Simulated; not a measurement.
# AlGaPH (singlet): trial inputs and their diagnosis, part 2 of 3

Gaussian basis; the settings change from run to run. The steps go on from the part before.

### 3 Try 2

Contents of in.yaml:

```yaml
crystal:
  periodic: [false, false, false]
  atoms:
    - {symbol: Ga, position_ang: [0.000004, -0.313225, 2.962084]}
    - {symbol: Al, position_ang: [-0.000020, -0.322225, 0.427096]}
    - {symbol: P, position_ang: [0.000009, -0.397714, -1.748137]}
    - {symbol: H, position_ang: [0.000007, 1.033163, -1.641043]}
basis:
  gaussian: {orbitals: STO-3G}
magnetization: {spin_polarized: false}
correlation: {method: bccd, electrons: valence}
accuracy: high
scf: {omitted_lower_state_checks: [cluster_reference]}
```

The run is started by

```
$ dft run in.yaml --threads 1 --pin off --events-out ev --progress --plain --max-ram 2393MiB
```

Standard output:

```text
Functional definition: HF
  name "HF"
  cite "Fock, Z. Phys. 61, 126 (1930) doi:10.1007/BF01340294"
  parent pbe
  exchange = exact_x
  correlation = 0
these checks for a lower state are left out or cut short: cluster_reference
559 factors; integrals over basis functions are off by at most 1.6e-8 eV
mean field evaluation 1: about -67403.5264 eV, gradient 2.6e1 eV
mean field evaluation 2: about -67403.5548 eV, gradient 2.6e1 eV
mean field evaluation 4: about -67407.5371 eV, gradient 4.3e0 eV
mean field evaluation 8: about -67407.7663 eV, gradient 1.3e0 eV
mean field evaluation 16: about -67408.6811 eV, gradient 1.9e0 eV
mean field evaluation 32: about -67408.7687 eV, gradient 1.4e-8 eV
mean field evaluation 64: about -67408.7686 eV, gradient 1.2e-2 eV
mean field evaluation 96: about -67408.7487 eV, gradient 1.1e0 eV
mean field evaluation 128: about -67408.7679 eV, gradient 1.1e-1 eV
mean field evaluation 160: about -67408.7682 eV, gradient 5.2e-3 eV
mean field evaluation 192: about -67408.7681 eV, gradient 3.8e-2 eV
mean field evaluation 224: about -67408.7678 eV, gradient 2.0e-1 eV
mean field evaluation 256: about -67403.7180 eV, gradient 9.6e0 eV
mean field evaluation 288: about -67408.7683 eV, gradient 3.8e-2 eV
mean field evaluation 320: about -67408.7683 eV, gradient 6.4e-3 eV
mean field evaluation 352: about -67407.7499 eV, gradient 1.6e-4 eV
mean field evaluation 384: about -67408.7685 eV, gradient 5.1e-2 eV
mean field -67408.76865185 eV, -2477.2265566511 hartree, gradient 2.6e-8 eV, S^2 0.000000; 16 other end points of the search recorded, 0 dependent functions left out; unrestricted orbitals would lower it
19 core orbitals not correlated: weight in the atoms' cores, before any rotation towards them, 0.999 or more for the frozen orbitals, at most 0.000 for the correlated occupied ones
reference -67408.76865185 eV, -2477.2265566511 hartree; 11, 11 occupied and 7, 7 virtual orbitals, 559 factors
second order -3.57773160 eV of doubles, -0.00000000 eV of singles
cycle   1  -4.43658356 eV  change    -1.1e0 eV  update   2.2e-1
cycle   2  -5.52573410 eV  change    -1.1e0 eV  update   1.6e-1
cycle   3  -6.88859153 eV  change    -1.4e0 eV  update   1.4e-1
cycle   4  -7.26090965 eV  change   -3.7e-1 eV  update   8.6e-2
cycle   5  -8.16271994 eV  change   -9.0e-1 eV  update   9.3e-2
cycle   6  -8.07872145 eV  change    8.4e-2 eV  update   3.8e-2
cycle   7  -8.17425953 eV  change   -9.6e-2 eV  update   3.2e-2
cycle   8  -8.15679007 eV  change    1.7e-2 eV  update   2.7e-2
cycle   9  -8.25080591 eV  change   -9.4e-2 eV  update   2.0e-2
cycle  10  -8.30018881 eV  change   -4.9e-2 eV  update   1.7e-2
cycle  11  -8.26388283 eV  change    3.6e-2 eV  update   1.5e-2
cycle  12  -8.43036798 eV  change   -1.7e-1 eV  update   1.4e-2
cycle  13  -8.67101168 eV  change   -2.4e-1 eV  update   1.2e-2
cycle  14  -8.68561230 eV  change   -1.5e-2 eV  update   1.2e-2
cycle  15  -8.90433439 eV  change   -2.2e-1 eV  update   9.8e-3
cycle  16  -8.91073645 eV  change   -6.4e-3 eV  update   1.0e-2
cycle  17  -9.15447692 eV  change   -2.4e-1 eV  update   6.3e-3
cycle  18  -9.05927859 eV  change    9.5e-2 eV  update   1.6e-2
cycle  19  -9.07421786 eV  change   -1.5e-2 eV  update   7.6e-3
cycle  20  -9.03428095 eV  change    4.0e-2 eV  update   4.4e-3
cycle  21  -9.05234659 eV  change   -1.8e-2 eV  update   2.2e-3
cycle  22  -9.04009325 eV  change    1.2e-2 eV  update   1.6e-3
cycle  23  -9.04001316 eV  change    8.0e-5 eV  update   1.1e-3
cycle  24  -9.04131437 eV  change   -1.3e-3 eV  update   9.9e-4
cycle  25  -9.04353386 eV  change   -2.2e-3 eV  update   9.5e-4
cycle  26  -9.04349655 eV  change    3.7e-5 eV  update   9.3e-4
cycle  27  -9.04318989 eV  change    3.1e-4 eV  update   9.2e-4
cycle  28  -9.04268709 eV  change    5.0e-4 eV  update   9.2e-4
cycle  29  -9.04078718 eV  change    1.9e-3 eV  update   9.2e-4
cycle  30  -9.04034912 eV  change    4.4e-4 eV  update   9.2e-4
cycle  31  -9.04071669 eV  change   -3.7e-4 eV  update   9.1e-4
cycle  32  -9.04075152 eV  change   -3.5e-5 eV  update   9.1e-4
cycle  33  -9.04060579 eV  change    1.5e-4 eV  update   9.2e-4
cycle  34  -9.04054701 eV  change    5.9e-5 eV  update   9.1e-4
cycle  35  -9.04049385 eV  change    5.3e-5 eV  update   9.1e-4
cycle  36  -9.04271550 eV  change   -2.2e-3 eV  update   9.1e-4
cycle  37  -9.04184269 eV  change    8.7e-4 eV  update   9.1e-4
cycle  38  -9.04083987 eV  change    1.0e-3 eV  update   9.1e-4
cycle  39  -9.04082570 eV  change    1.4e-5 eV  update   9.1e-4
cycle  40  -9.04127585 eV  change   -4.5e-4 eV  update   9.1e-4
cycle  41  -9.03995263 eV  change    1.3e-3 eV  update   9.2e-4
cycle  42  -9.03933237 eV  change    6.2e-4 eV  update   9.1e-4
cycle  43  -9.03897701 eV  change    3.6e-4 eV  update   9.0e-4
cycle  44  -9.04915172 eV  change   -1.0e-2 eV  update   8.9e-4
cycle  45  -9.04483321 eV  change    4.3e-3 eV  update   1.2e-3
cycle  46  -9.05304005 eV  change   -8.2e-3 eV  update   9.2e-4
cycle  47  -9.05245724 eV  change    5.8e-4 eV  update   1.1e-3
cycle  48  -9.05355220 eV  change   -1.1e-3 eV  update   1.0e-3
cycle  49  -9.05233355 eV  change    1.2e-3 eV  update   9.9e-4
cycle  50  -9.06029471 eV  change   -8.0e-3 eV  update   9.4e-4
cycle  51  -9.06254971 eV  change   -2.3e-3 eV  update   1.4e-3
cycle  52  -9.05598212 eV  change    6.6e-3 eV  update   1.5e-3
cycle  53  -9.06740327 eV  change   -1.1e-2 eV  update   1.1e-3
cycle  54  -9.05210824 eV  change    1.5e-2 eV  update   1.9e-3
cycle  55  -9.04900368 eV  change    3.1e-3 eV  update   8.8e-4
cycle  56  -9.05483595 eV  change   -5.8e-3 eV  update   8.6e-4
cycle  57  -9.05403278 eV  change    8.0e-4 eV  update   9.2e-4
cycle  58  -9.05433082 eV  change   -3.0e-4 eV  update   9.0e-4
cycle  59  -9.05242401 eV  change    1.9e-3 eV  update   9.0e-4
cycle  60  -9.05257301 eV  change   -1.5e-4 eV  update   8.8e-4
cycle  61  -9.05057594 eV  change    2.0e-3 eV  update   8.8e-4
cycle  62  -9.05102324 eV  change   -4.5e-4 eV  update   8.5e-4
cycle  63  -9.05287467 eV  change   -1.9e-3 eV  update   8.4e-4
cycle  64  -9.06139707 eV  change   -8.5e-3 eV  update   8.5e-4
cycle  65  -9.07298444 eV  change   -1.2e-2 eV  update   1.4e-3
cycle  66  -9.04937259 eV  change    2.4e-2 eV  update   2.2e-3
cycle  67  -9.08382555 eV  change   -3.4e-2 eV  update   8.0e-4
cycle  68  -9.05530142 eV  change    2.9e-2 eV  update   3.4e-3
cycle  69  -9.05853353 eV  change   -3.2e-3 eV  update   1.0e-3
cycle  70  -9.07050915 eV  change   -1.2e-2 eV  update   1.4e-3
cycle  71  -9.07186700 eV  change   -1.4e-3 eV  update   2.4e-3
cycle  72  -9.06724700 eV  change    4.6e-3 eV  update   2.6e-3
cycle  73  -9.06556524 eV  change    1.7e-3 eV  update   1.9e-3
cycle  74  -9.13890285 eV  change   -7.3e-2 eV  update   2.3e-3
cycle  75  -9.07115948 eV  change    6.8e-2 eV  update   1.1e-2
cycle  76  -9.12569526 eV  change   -5.5e-2 eV  update   3.4e-3
cycle  77  -9.06250518 eV  change    6.3e-2 eV  update   9.3e-3
cycle  78  -9.10571959 eV  change   -4.3e-2 eV  update   2.2e-3
cycle  79  -9.09648293 eV  change    9.2e-3 eV  update   6.8e-3
cycle  80  -9.05608590 eV  change    4.0e-2 eV  update   5.8e-3
cycle  81  -9.03541489 eV  change    2.1e-2 eV  update   1.5e-3
cycle  82  -9.01949942 eV  change    1.6e-2 eV  update   2.4e-3
cycle  83  -9.02823446 eV  change   -8.7e-3 eV  update   3.6e-3
cycle  84  -9.02572522 eV  change    2.5e-3 eV  update   2.6e-3
cycle  85  -9.02712434 eV  change   -1.4e-3 eV  update   2.8e-3
cycle  86  -9.02535292 eV  change    1.8e-3 eV  update   2.6e-3
cycle  87  -9.01946677 eV  change    5.9e-3 eV  update   2.8e-3
cycle  88  -9.02215174 eV  change   -2.7e-3 eV  update   3.1e-3
cycle  89  -9.03901253 eV  change   -1.7e-2 eV  update   2.6e-3
cycle  90  -9.10672088 eV  change   -6.8e-2 eV  update   2.0e-3
cycle  91  -9.11884009 eV  change   -1.2e-2 eV  update   5.0e-3
cycle  92  -9.10560010 eV  change    1.3e-2 eV  update   6.3e-3
cycle  93  -9.09121695 eV  change    1.4e-2 eV  update   4.9e-3
cycle  94  -9.12792645 eV  change   -3.7e-2 eV  update   3.5e-3
cycle  95  -9.09162085 eV  change    3.6e-2 eV  update   6.8e-3
cycle  96  -9.11010153 eV  change   -1.8e-2 eV  update   3.2e-3
cycle  97  -9.09402686 eV  change    1.6e-2 eV  update   5.2e-3
cycle  98  -9.07185166 eV  change    2.2e-2 eV  update   3.7e-3
cycle  99  -9.06823413 eV  change    3.6e-3 eV  update   1.8e-3
cycle 100  -9.07176994 eV  change   -3.5e-3 eV  update   1.6e-3
cycle 101  -9.07528803 eV  change   -3.5e-3 eV  update   2.2e-3
cycle 102  -9.08422152 eV  change   -8.9e-3 eV  update   2.7e-3
cycle 103  -9.09738735 eV  change   -1.3e-2 eV  update   4.1e-3
cycle 104  -9.09971814 eV  change   -2.3e-3 eV  update   6.2e-3
cycle 105  -9.09186616 eV  change    7.9e-3 eV  update   6.5e-3
cycle 106  -9.09581610 eV  change   -3.9e-3 eV  update   5.6e-3
cycle 107  -9.05371431 eV  change    4.2e-2 eV  update   5.9e-3
cycle 108  -9.15400267 eV  change   -1.0e-1 eV  update   9.6e-4
cycle 109  -9.07390603 eV  change    8.0e-2 eV  update   9.8e-3
cycle 110  -9.09305436 eV  change   -1.9e-2 eV  update   3.4e-3
cycle 111  -9.07366832 eV  change    1.9e-2 eV  update   5.8e-3
cycle 112  -9.07225284 eV  change    1.4e-3 eV  update   3.5e-3
cycle 113  -9.07992880 eV  change   -7.7e-3 eV  update   3.2e-3
cycle 114  -9.07454000 eV  change    5.4e-3 eV  update   4.1e-3
cycle 115  -9.08576340 eV  change   -1.1e-2 eV  update   3.4e-3
cycle 116  -9.06048632 eV  change    2.5e-2 eV  update   4.2e-3
cycle 117  -9.10814119 eV  change   -4.8e-2 eV  update   1.9e-3
cycle 118  -9.02797039 eV  change    8.0e-2 eV  update   7.7e-3
cycle 119  -9.02686381 eV  change    1.1e-3 eV  update   1.2e-3
cycle 120  -9.03835879 eV  change   -1.1e-2 eV  update   1.7e-3
cycle 121  -9.04080861 eV  change   -2.4e-3 eV  update   1.0e-3
cycle 122  -9.04871761 eV  change   -7.9e-3 eV  update   1.1e-3
cycle 123  -9.04816710 eV  change    5.5e-4 eV  update   1.8e-3
cycle 124  -9.05208757 eV  change   -3.9e-3 eV  update   1.6e-3
cycle 125  -9.06824296 eV  change   -1.6e-2 eV  update   2.0e-3
cycle 126  -9.13471887 eV  change   -6.6e-2 eV  update   3.3e-3
cycle 127  -9.17579821 eV  change   -4.1e-2 eV  update   8.8e-3
cycle 128  -9.03591373 eV  change    1.4e-1 eV  update   1.3e-2
cycle 129  -9.05544949 eV  change   -2.0e-2 eV  update   1.1e-3
cycle 130  -9.03647614 eV  change    1.9e-2 eV  update   1.6e-3
cycle 131  -9.06100464 eV  change   -2.5e-2 eV  update   9.8e-4
cycle 132  -9.12582801 eV  change   -6.5e-2 eV  update   2.0e-3
cycle 133  -9.12290684 eV  change    2.9e-3 eV  update   8.1e-3
cycle 134  -9.11895629 eV  change    4.0e-3 eV  update   7.6e-3
cycle 135  -9.13930507 eV  change   -2.0e-2 eV  update   7.0e-3
cycle 136  -9.09289697 eV  change    4.6e-2 eV  update   8.9e-3
cycle 137  -9.08992817 eV  change    3.0e-3 eV  update   4.4e-3
cycle 138  -9.09695620 eV  change   -7.0e-3 eV  update   4.3e-3
cycle 139  -9.10410959 eV  change   -7.2e-3 eV  update   5.7e-3
cycle 140  -9.06972874 eV  change    3.4e-2 eV  update   7.1e-3
cycle 141  -9.08647784 eV  change   -1.7e-2 eV  update   3.5e-3
cycle 142  -9.06298044 eV  change    2.3e-2 eV  update   5.3e-3
cycle 143  -9.05711275 eV  change    5.9e-3 eV  update   2.9e-3
cycle 144  -9.06313535 eV  change   -6.0e-3 eV  update   2.6e-3
cycle 145  -9.08462207 eV  change   -2.1e-2 eV  update   3.3e-3
cycle 146  -9.14505941 eV  change   -6.0e-2 eV  update   7.4e-3
cycle 147  -9.06585116 eV  change    7.9e-2 eV  update   1.4e-2
cycle 148  -9.00970850 eV  change    5.6e-2 eV  update   4.6e-3
cycle 149  -9.00929510 eV  change    4.1e-4 eV  update   2.7e-3
cycle 150  -9.01137066 eV  change   -2.1e-3 eV  update   3.0e-3
cycle 151  -9.00834029 eV  change    3.0e-3 eV  update   2.7e-3
cycle 152  -9.00581502 eV  change    2.5e-3 eV  update   2.8e-3
cycle 153  -9.00335341 eV  change    2.5e-3 eV  update   3.1e-3
cycle 154  -9.00475491 eV  change   -1.4e-3 eV  update   3.2e-3
cycle 155  -9.00930918 eV  change   -4.6e-3 eV  update   3.1e-3
cycle 156  -9.11043042 eV  change   -1.0e-1 eV  update   2.8e-3
cycle 157  -9.14994578 eV  change   -4.0e-2 eV  update   6.8e-3
cycle 158  -9.13130112 eV  change    1.9e-2 eV  update   1.1e-2
cycle 159  -9.09669479 eV  change    3.5e-2 eV  update   9.0e-3
cycle 160  -9.08358499 eV  change    1.3e-2 eV  update   5.6e-3
cycle 161  -9.07523814 eV  change    8.3e-3 eV  update   4.5e-3
cycle 162  -9.07303236 eV  change    2.2e-3 eV  update   3.9e-3
cycle 163  -9.09017729 eV  change   -1.7e-2 eV  update   3.6e-3
cycle 164  -9.10160851 eV  change   -1.1e-2 eV  update   5.1e-3
cycle 165  -9.08547036 eV  change    1.6e-2 eV  update   6.1e-3
cycle 166  -9.08354249 eV  change    1.9e-3 eV  update   4.6e-3
cycle 167  -9.06522259 eV  change    1.8e-2 eV  update   4.4e-3
cycle 168  -9.06764546 eV  change   -2.4e-3 eV  update   3.0e-3
cycle 169  -9.08009574 eV  change   -1.2e-2 eV  update   4.3e-3
cycle 170  -9.05283857 eV  change    2.7e-2 eV  update   7.5e-3
cycle 171  -9.05571508 eV  change   -2.9e-3 eV  update   4.2e-3
cycle 172  -9.05094130 eV  change    4.8e-3 eV  update   4.6e-3
cycle 173  -9.05482670 eV  change   -3.9e-3 eV  update   4.2e-3
cycle 174  -9.06279470 eV  change   -8.0e-3 eV  update   3.3e-3
cycle 175  -9.13401315 eV  change   -7.1e-2 eV  update   4.0e-3
cycle 176  -9.02050646 eV  change    1.1e-1 eV  update   1.1e-2
cycle 177  -9.00098612 eV  change    2.0e-2 eV  update   1.8e-3
cycle 178  -9.00509419 eV  change   -4.1e-3 eV  update   2.9e-3
cycle 179  -9.00132128 eV  change    3.8e-3 eV  update   2.6e-3
cycle 180  -9.02369793 eV  change   -2.2e-2 eV  update   2.9e-3
cycle 181  -9.05452537 eV  change   -3.1e-2 eV  update   1.5e-3
cycle 182  -9.02838217 eV  change    2.6e-2 eV  update   2.4e-3
cycle 183  -9.08438057 eV  change   -5.6e-2 eV  update   1.3e-3
cycle 184  -9.10812044 eV  change   -2.4e-2 eV  update   7.0e-3
cycle 185  -9.03283179 eV  change    7.5e-2 eV  update   9.5e-3
cycle 186  -9.03817124 eV  change   -5.3e-3 eV  update   1.2e-3
cycle 187  -9.02674597 eV  change    1.1e-2 eV  update   1.4e-3
cycle 188  -9.08038826 eV  change   -5.4e-2 eV  update   1.1e-3
cycle 189  -9.08582008 eV  change   -5.4e-3 eV  update   4.1e-3
cycle 190  -9.05425372 eV  change    3.2e-2 eV  update   4.7e-3
cycle 191  -9.02408667 eV  change    3.0e-2 eV  update   1.9e-3
cycle 192  -9.02771894 eV  change   -3.6e-3 eV  update   1.1e-3
cycle 193  -9.03297061 eV  change   -5.3e-3 eV  update   1.1e-3
cycle 194  -9.14157484 eV  change   -1.1e-1 eV  update   1.0e-3
cycle 195  -9.05302899 eV  change    8.9e-2 eV  update   1.0e-2
cycle 196  -9.08771467 eV  change   -3.5e-2 eV  update   2.5e-3
cycle 197  -9.07065254 eV  change    1.7e-2 eV  update   5.5e-3
cycle 198  -9.06600458 eV  change    4.6e-3 eV  update   4.6e-3
cycle 199  -9.07070292 eV  change   -4.7e-3 eV  update   4.0e-3
cycle 200  -9.07293356 eV  change   -2.2e-3 eV  update   4.2e-3
cycle 201  -9.07691000 eV  change   -4.0e-3 eV  update   5.1e-3
cycle 202  -9.08274215 eV  change   -5.8e-3 eV  update   5.6e-3
cycle 203  -9.08264293 eV  change    9.9e-5 eV  update   7.1e-3
cycle 204  -9.07996410 eV  change    2.7e-3 eV  update   7.1e-3
cycle 205  -9.13180344 eV  change   -5.2e-2 eV  update   8.0e-3
cycle 206  -9.03485384 eV  change    9.7e-2 eV  update   1.4e-2
cycle 207  -9.01207442 eV  change    2.3e-2 eV  update   1.7e-3
cycle 208  -9.04502644 eV  change   -3.3e-2 eV  update   2.0e-3
cycle 209  -9.03785085 eV  change    7.2e-3 eV  update   4.2e-3
cycle 210  -9.04891399 eV  change   -1.1e-2 eV  update   3.4e-3
cycle 211  -9.02774119 eV  change    2.1e-2 eV  update   2.3e-3
cycle 212  -9.17590202 eV  change   -1.5e-1 eV  update   1.8e-3
cycle 213  -9.00390600 eV  change    1.7e-1 eV  update   1.9e-2
cycle 214  -8.96844532 eV  change    3.5e-2 eV  update   1.5e-3
cycle 215  -8.98542215 eV  change   -1.7e-2 eV  update   4.1e-3
cycle 216  -8.88912619 eV  change    9.6e-2 eV  update   1.9e-3
cycle 217  -8.88658581 eV  change    2.5e-3 eV  update   1.1e-2
cycle 218  -8.91572207 eV  change   -2.9e-2 eV  update   1.2e-2
cycle 219  -9.00030956 eV  change   -8.5e-2 eV  update   7.8e-3
cycle 220  -9.04087229 eV  change   -4.1e-2 eV  update   1.5e-3
cycle 221  -9.04172617 eV  change   -8.5e-4 eV  update   4.4e-3
cycle 222  -9.03655695 eV  change    5.2e-3 eV  update   4.1e-3
cycle 223  -9.04307604 eV  change   -6.5e-3 eV  update   3.4e-3
cycle 224  -9.08718462 eV  change   -4.4e-2 eV  update   3.7e-3
cycle 225  -9.14523834 eV  change   -5.8e-2 eV  update   8.5e-3
cycle 226  -9.23616560 eV  change   -9.1e-2 eV  update   1.5e-2
cycle 227  -9.08350126 eV  change    1.5e-1 eV  update   2.4e-2
cycle 228  -9.03760116 eV  change    4.6e-2 eV  update   6.9e-3
cycle 229  -9.04228083 eV  change   -4.7e-3 eV  update   2.1e-3
cycle 230  -9.06626362 eV  change   -2.4e-2 eV  update   2.5e-3
cycle 231  -9.05433646 eV  change    1.2e-2 eV  update   4.6e-3
cycle 232  -9.05759486 eV  change   -3.3e-3 eV  update   3.6e-3
cycle 233  -9.05453247 eV  change    3.1e-3 eV  update   3.9e-3
cycle 234  -9.04341812 eV  change    1.1e-2 eV  update   3.8e-3
cycle 235  -9.04710212 eV  change   -3.7e-3 eV  update   3.1e-3
cycle 236  -9.04529010 eV  change    1.8e-3 eV  update   3.4e-3
cycle 237  -9.03358038 eV  change    1.2e-2 eV  update   3.1e-3
cycle 238  -9.02330144 eV  change    1.0e-2 eV  update   1.7e-3
cycle 239  -9.02376069 eV  change   -4.6e-4 eV  update   1.3e-3
cycle 240  -9.00967331 eV  change    1.4e-2 eV  update   1.4e-3
cycle 241  -9.01608972 eV  change   -6.4e-3 eV  update   1.3e-3
cycle 242  -9.01658358 eV  change   -4.9e-4 eV  update   1.2e-3
cycle 243  -9.01894214 eV  change   -2.4e-3 eV  update   1.1e-3
cycle 244  -9.04857695 eV  change   -3.0e-2 eV  update   1.2e-3
cycle 245  -9.02892653 eV  change    2.0e-2 eV  update   2.6e-3
cycle 246  -9.05616218 eV  change   -2.7e-2 eV  update   1.8e-3
cycle 247  -9.10580444 eV  change   -5.0e-2 eV  update   4.7e-3
cycle 248  -9.04626015 eV  change    6.0e-2 eV  update   1.2e-2
cycle 249  -9.01712683 eV  change    2.9e-2 eV  update   3.9e-3
cycle 250  -9.02277618 eV  change   -5.6e-3 eV  update   1.6e-3
cycle 251  -9.07459966 eV  change   -5.2e-2 eV  update   3.3e-3
cycle 252  -9.03977053 eV  change    3.5e-2 eV  update   9.1e-3
cycle 253  -9.00156182 eV  change    3.8e-2 eV  update   4.6e-3
cycle 254  -9.00333989 eV  change   -1.8e-3 eV  update   1.2e-3
cycle 255  -9.02675944 eV  change   -2.3e-2 eV  update   1.5e-3
cycle 256  -8.98222343 eV  change    4.5e-2 eV  update   3.9e-3
cycle 257  -8.94979911 eV  change    3.2e-2 eV  update   1.7e-3
cycle 258  -8.98634326 eV  change   -3.7e-2 eV  update   5.5e-3
cycle 259  -9.01176610 eV  change   -2.5e-2 eV  update   2.0e-3
cycle 260  -9.02447135 eV  change   -1.3e-2 eV  update   1.4e-3
cycle 261  -9.08963207 eV  change   -6.5e-2 eV  update   2.3e-3
cycle 262  -9.02041854 eV  change    6.9e-2 eV  update   8.9e-3
cycle 263  -9.04112161 eV  change   -2.1e-2 eV  update   2.0e-3
cycle 264  -9.03854864 eV  change    2.6e-3 eV  update   3.5e-3
cycle 265  -9.03836581 eV  change    1.8e-4 eV  update   5.5e-3
cycle 266  -9.04867958 eV  change   -1.0e-2 eV  update   5.8e-3
cycle 267  -9.05358934 eV  change   -4.9e-3 eV  update   7.1e-3
cycle 268  -9.04848553 eV  change    5.1e-3 eV  update   7.4e-3
cycle 269  -9.06753196 eV  change   -1.9e-2 eV  update   6.9e-3
cycle 270  -9.10011797 eV  change   -3.3e-2 eV  update   9.1e-3
cycle 271  -9.03440539 eV  change    6.6e-2 eV  update   1.3e-2
cycle 272  -9.16046078 eV  change   -1.3e-1 eV  update   3.1e-3
cycle 273  -9.01315065 eV  change    1.5e-1 eV  update   1.5e-2
cycle 274  -9.00864987 eV  change    4.5e-3 eV  update   1.9e-3
cycle 275  -9.03122876 eV  change   -2.3e-2 eV  update   2.1e-3
cycle 276  -9.02655835 eV  change    4.7e-3 eV  update   5.2e-3
cycle 277  -9.03678209 eV  change   -1.0e-2 eV  update   4.6e-3
cycle 278  -9.03014422 eV  change    6.6e-3 eV  update   5.8e-3
cycle 279  -9.02753957 eV  change    2.6e-3 eV  update   5.0e-3
cycle 280  -9.03858303 eV  change   -1.1e-2 eV  update   4.7e-3
cycle 281  -9.06193470 eV  change   -2.3e-2 eV  update   6.0e-3
cycle 282  -8.98926515 eV  change    7.3e-2 eV  update   8.8e-3
cycle 283  -9.03020229 eV  change   -4.1e-2 eV  update   1.8e-3
cycle 284  -8.99274434 eV  change    3.7e-2 eV  update   3.0e-3
cycle 285  -9.14916666 eV  change   -1.6e-1 eV  update   1.5e-3
cycle 286  -9.10336434 eV  change    4.6e-2 eV  update   1.9e-2
cycle 287  -9.08628522 eV  change    1.7e-2 eV  update   1.4e-2
cycle 288  -9.06294664 eV  change    2.3e-2 eV  update   1.2e-2
cycle 289  -9.24303716 eV  change   -1.8e-1 eV  update   9.3e-3
cycle 290  -9.26410670 eV  change   -2.1e-2 eV  update   2.8e-2
cycle 291  -9.35024281 eV  change   -8.6e-2 eV  update   3.0e-2
cycle 292  -8.98849958 eV  change    3.6e-1 eV  update   3.8e-2
cycle 293  -8.97567337 eV  change    1.3e-2 eV  update   1.4e-3
cycle 294  -8.97540984 eV  change    2.6e-4 eV  update   2.2e-3
cycle 295  -8.97018612 eV  change    5.2e-3 eV  update   2.0e-3
cycle 296  -8.96940961 eV  change    7.8e-4 eV  update   2.5e-3
cycle 297  -8.97077591 eV  change   -1.4e-3 eV  update   2.5e-3
cycle 298  -8.97145283 eV  change   -6.8e-4 eV  update   2.4e-3
cycle 299  -8.97515162 eV  change   -3.7e-3 eV  update   2.3e-3
Error: not converged in 300 cycles: update norm 2.217e-3, energy change -1.297e-2 eV, smallest ratio of the change in the update to the step in singles and doubles: 4.0e-3
```

It took 43 s on 1 thread of Intel Xeon at 2.50GHz, shared host.

**Diagnosis.** The run did not converge. It says: «not converged in 300 cycles: update norm 2.217e-3, energy change -1.297e-2 eV, smallest ratio of the change in the update to the step in singles and doubles: 4.0e-3». 

(Continued in part 3 of 3.)
